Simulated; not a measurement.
**YbMn2Sb2 (P-3m1): electronic structure**

What is the electronic structure of YbMn2Sb2 (P-3m1) at the cell found before?

Computed with an electronic-structure code (DFT PBE+U (U_eff = 6 eV on Yb 4f), scalar-relativistic, plane waves, PAW, unless a step's input says otherwise).

## 1. The system as given

Symmetry: P-3m1, No. 164, trigonal system. Conventional cell: a = 4.458 Å, b = 4.458 Å, c = 7.416 Å, α = 90.00°, β = 90.00°, γ = 120.00°. Yb (site symmetry -3m) is surrounded by 6 Sb at 3.20 Å. Mn (site symmetry 3m) has 4 Sb at 2.65 to 2.75 Å as nearest neighbours. Sb (site symmetry 3m) has 4 Mn at 2.65 to 2.75 Å as nearest neighbours.

Structure file:

```xyz
5
Lattice="4.4585 0.0000 0.0000 -2.2292 3.8612 0.0000 0.0000 0.0000 7.4156" Properties=species:S:1:pos:R:3 pbc="T T T"
Yb    0.0000    0.0000    0.0000
Mn    0.0000    2.5741    4.5515
Mn    2.2292    1.2871    2.8641
Sb    0.0000    2.5741    1.9012
Sb    2.2292    1.2871    5.5144
```

The moments start at Mn 4.18, -4.18 μB.

## 2. A single point with the electronic structure

Contents of input.yaml:

```yaml
crystal:
  lattice:
    - [4.4584869965, 0.0, 0.0]
    - [-2.2292434982, 3.8611630014, 0.0]
    - [0.0, 0.0, 7.415640265]
  atoms:
    - { symbol: Yb, position: [0.0, 0.0, -1.266e-07] }
    - { symbol: Mn, position: [0.3333333333, 0.6666666667, 0.6137725419], spin: 4.18 }
    - { symbol: Mn, position: [0.6666666667, 0.3333333333, 0.3862275187], spin: -4.18 }
    - { symbol: Sb, position: [0.3333333333, 0.6666666667, 0.25638019] }
    - { symbol: Sb, position: [0.6666666667, 0.3333333333, 0.743619876] }
basis:
  ecutwfc: 420
  ecutrho_ratio: 4
kpoints:
  mp_grid: { grid: [10, 10, 6] }
  band_path:
    path:
      - [[0.0, 0.0, 0.0], [0.5, 0.0, 0.0], [0.33333333, 0.33333333, 0.0], [0.0, 0.0, 0.0], [0.0, 0.0, 0.5], [0.5, 0.0, 0.5], [0.33333333, 0.33333333, 0.5], [0.0, 0.0, 0.5]]
      - [[0.5, 0.0, 0.5], [0.5, 0.0, 0.0]]
      - [[0.33333333, 0.33333333, 0.5], [0.33333333, 0.33333333, 0.0]]
    npoints: 14
hamiltonian:
  xc: pbe
  hubbard: { sites: [{ species: Yb, l: f, u_eff: 6.0 }] }
scf:
  occupations: { method: gaussian, width: 0.05 }
  lower_state_search: "off"
  n_extra_bands: 29
output:
  forces: true
  stress: true
  eigenvalues: true
  populations: true
  hubbard: { sites: [{ species: Yb, l: f }] }
  dos: { projected: true, de: 0.02, nscf_kmesh: { grid: [15, 15, 9] } }
  bader: true
magnetization:
  spin_polarized: true
checkpoint:
  read: start.run
  write: ck
  compress: false
  write_wavefunctions: false
  write_every: 100000
```

start.run is the folder with the converged state of an earlier run on this cell.

Command:

```bash
dft run input.yaml --threads 8 --pin off --max-ram 22528MiB --backend cpu --events-out ev --progress --plain --runs-dir out
```

**Question.** What will these runs give? Wanted: pressure; gap; states at the Fermi level; spin moments in spheres; Bader charges.

As calculated:

| quantity | value |
| --- | --- |
| pressure | 0.00 GPa |
| gap | none (metal) |
| states at the Fermi level | about 2.4 (mean within 0.5 eV; 0.17 at the level itself) per eV per cell |
| spin moments in spheres | Mn 3.80, -3.80 μB |
| Bader charges | Yb +1.28; Mn +0.55; Sb -1.20 e |

**Reading.** Only this one magnetic order is considered here. There is no gap at this level of theory; the largest share of the states at the Fermi level is Mn 3d (72 % of the projected weight). Yb gives up the most charge, +1.28 e by Bader's partition. Against the measured lattice constant a of YbMn2Sb2, 4.5235 Å (300 K; “Magnetism and Transport in YbMn2Sb2”, 2005, arxiv:cond-mat/0501450), the calculated 4.458 Å is off by -1.4 %. The calculation is for 0 K without zero-point motion. Measured lattice constant c of YbMn2Sb2: 7.441 Å (300 K; “Magnetism and Transport in YbMn2Sb2”, 2005, arxiv:cond-mat/0501450). This calculation gives 7.416 Å (-0.3 %). With a Hubbard U or exact exchange the result depends on the state in which the open shell ends, and a lower one can't be excluded. Spin–orbit coupling is left out, though the cell holds Yb; it can open a gap where p bands cross. Spin–orbit coupling is left out, though the cell holds Yb; it splits the 4f levels.

**Sources of the measured values.**

Rietveld refinement of room-temperature powder X-ray data gives a = 4.5278 Å and c = 7.4481 Å for Sn-flux crystals, with about 3% Sn present [1], and a = 4.5235 Å and c = 7.4410 Å for an arc-melted polycrystal [2]. The two cells agree to about 0.1% on each axis. Thermal expansion makes them larger than a static, zero-kelvin cell, by roughly a few tenths of a percent in each length. The flux-grown material stays trigonal down to 22 K [1].

Resistivity, susceptibility and heat capacity of the flux-grown crystals show successive transitions, of which the one at 116 K is assigned to antiferromagnetic ordering of the Mn²⁺ lattice; muon spin rotation reveals a more complicated picture [1]. For the arc-melted sample, a calorimetric peak above room temperature was instead taken to suggest ferromagnetic ordering of the Mn moments [2].

The shortest Mn–Mn distance is the least certain of these structural quantities: 3.099 Å in the flux-grown material [1] and 3.304 Å in the arc-melted one [2], both at room temperature. With cells so alike, the 0.205 Å gap must come almost wholly from the refined height of Mn along c, so neither distance is a firm test of a calculated structure.

Sources

[1] "Complex magnetic order in YbMn$_2$Sb$_2$ single crystals observed by $\mu$SR" (2020, arXiv:2004.11438)
[2] "Magnetism and Transport in YbMn2Sb2" (2005, arXiv:cond-mat/0501450)

From “Magnetism and Transport in YbMn2Sb2”, 2005, arxiv:cond-mat/0501450, for a bulk crystal of YbMn2Sb2 at 300 K: lattice constant a 4.5235 Å; lattice constant c 7.441 Å.

The run behind this (5 atoms in its input, 3 SCF iterations) took 42 s of wall time on 8 threads of Intel Xeon Platinum 8581C (Emerald Rapids), with a peak memory of 3.1 GiB. The host was shared with other jobs. The program was a development build.
